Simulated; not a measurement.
# AlNi3: how settings move the results, part 2 of 2

Aim, for AlNi3: sweep the k-point mesh shifted by half a step.

DFT r2SCAN, scalar-relativistic, plane waves, PAW.

## (5) K-point mesh shifted by half a step: 12×12×12

File input.yaml:

```yaml
crystal:
  lattice:
    - [0.0, 2.8018887551, 2.8018887551]
    - [2.8018887551, 0.0, 2.8018887551]
    - [2.8018887551, 2.8018887551, 0.0]
  atoms:
    - { symbol: Al, position: [0.5, 0.5, 0.5] }
    - { symbol: Ni, position: [0.25, 0.25, 0.25] }
    - { symbol: Ni, position: [0.0, 0.0, 0.0] }
    - { symbol: Ni, position: [0.75, 0.75, 0.75] }
basis:
  ecutwfc: 500
kpoints:
  mp_grid: { grid: [12, 12, 12], shift: [0.5, 0.5, 0.5] }
hamiltonian:
  xc: r2scan
scf:
  occupations: { method: gaussian, width: 0.1 }
output:
  forces: true
  stress: true
  eigenvalues: true
```

Launch:

```
dft run input.yaml --threads 1 --pin off --max-ram 2560MiB --backend cpu --events-out ev --progress --plain --runs-dir out
```

Log:

```text
Warning: crystal.symmetry: narrowed to the stabiliser of the k-point mesh — unitary ops 48 → 12; excluded 36 operations that carry a point of the 12×12×12 mesh (shift [0.5, 0.5, 0.5]) off the mesh (the run samples exactly the mesh kpoints.mp_grid names, as under crystal.symmetry.detect: false, and its converged state has the mesh's symmetry, not the crystal's; ε∞, the Born charges and the force constants of a linear response (`dielectric:` by the response, `phonons.method: dfpt`) are averaged over those of the crystal's operations that the state keeps within a tolerance, where `mesh_tensors`, `unaveraged_element` or `gamma_mean_max_change_ev_ang2` stands beside them; a row that `dielectric.field_direction` solves alone is averaged likewise, with nothing beside; a Γ-centred mesh of equal divisions is mapped onto itself by every operation and keeps the whole group, as does a half-shifted one under kpoints.further_shifts: images)
Warning: RAYON_NUM_THREADS=1 ignored (pool sized by the plan → 1); use --threads N
Engine: dft, x86_64-unknown-linux-gnu
Pseudopotentials: kind: paw
Pseudopotential: Al, paw, valence charge 3, recommended cutoff 500 eV (meta_gga), Al.paw
Pseudopotential: Ni, paw, valence charge 18, recommended cutoff 500 eV (meta_gga), Ni.paw
Functional definition: r2SCAN
  parameter k0 = 0.174
  parameter k1 = 0.065
  parameter a1 = 4.9479
  exchange = r2scan_x(k0 = k0, k1 = k1, a1 = a1)
  correlation = r2scan_c
Crystal: 4 atoms, lattice volume = 43.993 Å³
Basis set: ecut = 500 eV, 1139 PW (Γ), exchange–correlation on 120×120×120 points (64 copies of the dense FFT grid, shifted against one another)
Bands: 35, of which v1, the nominal top of the filled ones, is band 29 counted from 1 (28 counted from 0)
Symmetry: 12 space group operations
k-points: 182 of 1728
Non-local potential: Al, projectors of the file, l = 0: 2, l = 1: 2, l = 2: 1
Non-local potential: Ni, projectors of the file, l = 0: 3, l = 1: 2, l = 2: 3, l = 3: 1
PAW form: soft (Blöchl's): semilocal exchange-correlation on the pseudo side does not see the compensation charge
PAW frozen core: Al, regenerated for the run's functional (the file was generated under x = pbe(κ = 0.804, μ = 0.2195149727645171), c = pbe(β = 0.06672455060314922))
PAW frozen core: Ni, regenerated for the run's functional (the file was generated under x = pbe(κ = 0.804, μ = 0.2195149727645171), c = pbe(β = 0.06672455060314922))
PAW one-centre angular grid: Al, 302 points (default); XC on 160 Gauss nodes
PAW one-centre angular grid: Ni, 590 points (default); XC on 160 Gauss nodes
Initial density: superposition of atomic densities (neutral atoms: chi_scale 0, normalization atom), corrected by the library's trained network
Initial wavefunctions: pseudopotential atomic-orbital guess
Functional: x = r2scan, c = r2scan; τ floored in thin density (d = 2e-4 eV/Å³)
SCF iter   1: F=—  HF=-18077.526237 eV  |F-HF|=—  |Δ(HF+E_count)|=         —  Δρ=2.79e-2  dr2=2.60e-1  dr2_τ=1.33e-1  ethr=1.77e-3  ⟨swp⟩=5.8  Hψ=22055  notcnv=0
preconditioner: auto → Kerker (q_TF=auto, 2.849 Å⁻¹)  [metal: Δε(μ)=0.017 eV  Ē_g=8.036 eV  σ=0.100 eV  W_gap=0.09  n_scr=14 (ndim 8)  ℏωp=32.2 eV  f_vac=0.002  D(μ)=2.20/eV (n_scr^D=14)]
SCF iter   2: F=—  HF=-18077.746088 eV  |F-HF|=—  |Δ(HF+E_count)|=   2.20e-1  Δρ=5.36e-2  dr2=9.47e-1  dr2_τ=5.70e-3  ethr=4.57e-4  ⟨swp⟩=3.0  Hψ=14027  notcnv=0  defer=254  recentre
SCF iter   3: F=—  HF=-18077.709427 eV  |F-HF|=—  |Δ(HF+E_count)|=   3.67e-2  Δρ=2.61e-2  dr2=2.36e-1  dr2_τ=1.79e-3  ethr=4.57e-4  ⟨swp⟩=2.9  Hψ=9835  notcnv=0  defer=254
SCF iter   4: F=—  HF=-18077.695646 eV  |F-HF|=—  |Δ(HF+E_count)|=   1.38e-2  Δρ=6.33e-3  dr2=1.56e-2  dr2_τ=2.02e-4  ethr=4.15e-4  ⟨swp⟩=2.0  Hψ=8675  notcnv=0  defer=254
SCF iter   5: F=—  HF=-18077.691840 eV  |F-HF|=—  |Δ(HF+E_count)|=   3.81e-3  Δρ=5.77e-3  dr2=9.93e-3  dr2_τ=7.64e-5  ethr=2.74e-5  ⟨swp⟩=2.1  Hψ=8651  notcnv=0  defer=254
SCF iter   6: F=—  HF=-18077.691992 eV  |F-HF|=—  |Δ(HF+E_count)|=   1.52e-4  Δρ=1.75e-3  dr2=7.82e-4  dr2_τ=6.23e-6  ethr=1.74e-5  ⟨swp⟩=1.0  Hψ=6120  notcnv=0  defer=254
SCF iter   7: F=—  HF=-18077.692055 eV  |F-HF|=—  |Δ(HF+E_count)|=   6.30e-5  Δρ=1.26e-3  dr2=5.19e-4  dr2_τ=1.80e-6  ethr=1.37e-6  ⟨swp⟩=2.0  Hψ=10343  notcnv=0  defer=254
SCF iter   8: F=—  HF=-18077.692020 eV  |F-HF|=—  |Δ(HF+E_count)|=   3.58e-5  Δρ=1.76e-4  dr2=1.44e-5  dr2_τ=4.16e-7  ethr=9.11e-7  ⟨swp⟩=1.0  Hψ=6118  notcnv=0  defer=254
SCF iter   9: F=—  HF=-18077.692018 eV  |F-HF|=—  |Δ(HF+E_count)|=   1.92e-6  Δρ=9.97e-5  dr2=3.51e-6  dr2_τ=3.19e-8  ethr=2.53e-8  ⟨swp⟩=2.0  Hψ=9288  notcnv=0  defer=254
SCF iter  10: F=—  HF=-18077.692017 eV  |F-HF|=—  |Δ(HF+E_count)|=   3.47e-7  Δρ=2.53e-5  dr2=2.63e-7  dr2_τ=2.66e-9  ethr=6.16e-9  ⟨swp⟩=1.3  Hψ=6171  notcnv=0  defer=254
SCF iter  11: F=—  HF=-18077.692017 eV  |F-HF|=—  |Δ(HF+E_count)|=   8.55e-8  Δρ=1.98e-5  dr2=1.13e-7  dr2_τ=1.38e-9  ethr=1.75e-10  ⟨swp⟩=9.6  Hψ=31660  notcnv=0
SCF iter  12: F=-18077.692017 eV  HF=-18077.692017 eV  |F-HF|=3.92e-8  |Δ(HF+E_count)|=   1.71e-8  Δρ=1.12e-5  dr2=4.14e-8  dr2_τ=1.65e-10  ethr=1.75e-10  ⟨swp⟩=4.9  Hψ=23888  notcnv=0
SCF 1 converged in 12 iterations: F = -18077.692017 eV  dr2 = 4.14e-8
SCF converged after 12 iterations
Free energy (F): -18077.692017 eV
Harris-Foulkes:  -18077.692017 eV  (|F-HF|=3.92e-8)
Internal energy: -18077.679309 eV  (E = F + TS)
E sigma→0 (E₀):  -18077.685663 eV
Entropy (-TS):   -0.012708 eV (-3.177 meV/atom)
Fermi energy:    16.249377 eV
--- Per-component energies (eV) ---
  E_band       = -976.463962
  E_kinetic    = 879.626089
  E_local      = -11884.887552  (includes V_loc(G=0)·N_el)
  E_nonlocal   = 1938.355610
  E_hartree    = 5074.729519
  E_xc         = -275.151020
  E_vxc        = -385.743880  (∫ρ·V_xc dr)
  E_paw        = -5414.257236  (= ΣΔE_a)
  E_vpaw       = -1701.180111  (= ΣTr[D̂ρ^β])
  E_aug_tail   = 0.000707  (compensation charges beyond the density's cutoff)
  E_vtau       = 27.909546  (kinetic-family band-sum trace: ∫τ·v_τ [+ j·A + Jᵃ·Aᵃ] dr)
  E_ewald      = -8395.135113
  E_core_change = -0.960314  (= ΣΔE_core)
  E_smearing   = -0.012708  (= −TS)
  E_closure    = 0.000000  (closes the sum)
  Σ components = -18077.692017   (vs F -18077.692017, Δ=0.00e0)
--- Forces (eV/Å), atoms counted from 1 ---
  atom   1  Al    -0.00000000     0.00000000     0.00000000
  atom   2  Ni     0.00099957     0.00099957     0.00099957
  atom   3  Ni    -0.00000000    -0.00000000    -0.00000000
  atom   4  Ni    -0.00099957    -0.00099957    -0.00099957
  max |Σ_I F_I| component: 1.37e-17 eV/Å
--- Stress (GPa, compression-positive) ---
       -0.001306      -0.013744      -0.013744
       -0.013744      -0.001306      -0.013744
       -0.013744      -0.013744      -0.001306
  P = ⅓ Tr σ = -0.0013 GPa (-0.013 kbar)
--- Band table (eV; the first three rows and the last of 182) ---
  k-point 0: bands = ["-90.4132", "-90.4045", "-90.1503", "-49.3553", "-49.3548", "-49.3548", "-49.3409", "-49.3409", "-49.3401", "-49.0708", "-49.0705", "-49.0705", "5.5541", "12.4540", "12.4540", "12.5783", "12.6292", "12.6292", "13.8173", "13.8173", "13.8173", "15.2613", "15.2696", "15.2696", "15.6576", "15.6576", "15.6913", "15.6913", "21.3763", "21.7460", "21.7460", "22.5536", "22.5536", "22.6774", "24.3409"]
  k-point 1: bands = ["-90.4129", "-90.4047", "-90.1504", "-49.3577", "-49.3564", "-49.3538", "-49.3421", "-49.3392", "-49.3378", "-49.0714", "-49.0702", "-49.0700", "5.6984", "12.3715", "12.4018", "12.5769", "12.6967", "12.7750", "13.7742", "13.7835", "13.8354", "15.1427", "15.1861", "15.1907", "15.6333", "15.6548", "15.7001", "15.7410", "20.3372", "20.8631", "21.8997", "22.5568", "22.8637", "23.1746", "24.5639"]
  k-point 2: bands = ["-90.4123", "-90.4050", "-90.1507", "-49.3605", "-49.3578", "-49.3538", "-49.3430", "-49.3387", "-49.3343", "-49.0724", "-49.0694", "-49.0691", "6.0553", "12.2497", "12.3432", "12.4985", "12.9072", "12.9733", "13.6445", "13.7343", "13.8234", "14.9345", "15.0186", "15.0272", "15.6010", "15.6349", "15.7271", "15.7909", "18.8268", "20.4359", "21.5865", "22.6098", "22.7078", "23.3121", "24.4572"]
  k-point 181: bands = ["-90.4084", "-90.4078", "-90.1518", "-49.3608", "-49.3605", "-49.3533", "-49.3419", "-49.3398", "-49.3368", "-49.0745", "-49.0668", "-49.0661", "8.8337", "9.5596", "12.4352", "12.5645", "13.2893", "13.4780", "13.5197", "13.7975", "13.8742", "14.3889", "14.3947", "14.4899", "15.5469", "15.5719", "15.7178", "15.7669", "16.1015", "19.5011", "19.8944", "21.4771", "22.1542", "23.0849", "25.3821"]
```

Run time: 35 s. Hardware: 1 thread of Oxide Virtual Turin-like (Zen 5), shared host; peak memory 0.68 GiB.

This run gives -4519.4214 eV/atom at zero smearing, pressure 0.00 GPa and no gap on the mesh. The log warns that the mesh lowers the symmetry.

## (6) Summary: the k-point mesh shifted by half a step

ΔE: energy per atom at zero smearing, less that of the base run (14×14×14 mesh through Γ, Gaussian smearing of 0.1 eV). Pressure is positive in compression.

```
shifted mesh  ΔE (meV/atom)  pressure (GPa)  largest change of a force component (eV/Å)  irreducible points  SCF cycles  CPU time
       8×8×8           0.09           -0.01                                       0.000                  60          11      12 s
    10×10×10           0.05            0.00                                       0.004                 110          11      19 s
    12×12×12          -0.08            0.00                                       0.001                 182          12      35 s
```

The times were taken beside other jobs on the same host; read them as orders of magnitude.

## (7) Outcome

What follows sums up all 2 parts.

| quantity | value |
| --- | --- |
| largest energy shift, k-point mesh shifted by half a step | 0.09 meV/atom at 8×8×8 |

In words: The densest shifted mesh lands 0.08 meV/atom from the base run. The shift lowers the symmetry that the mesh keeps. 
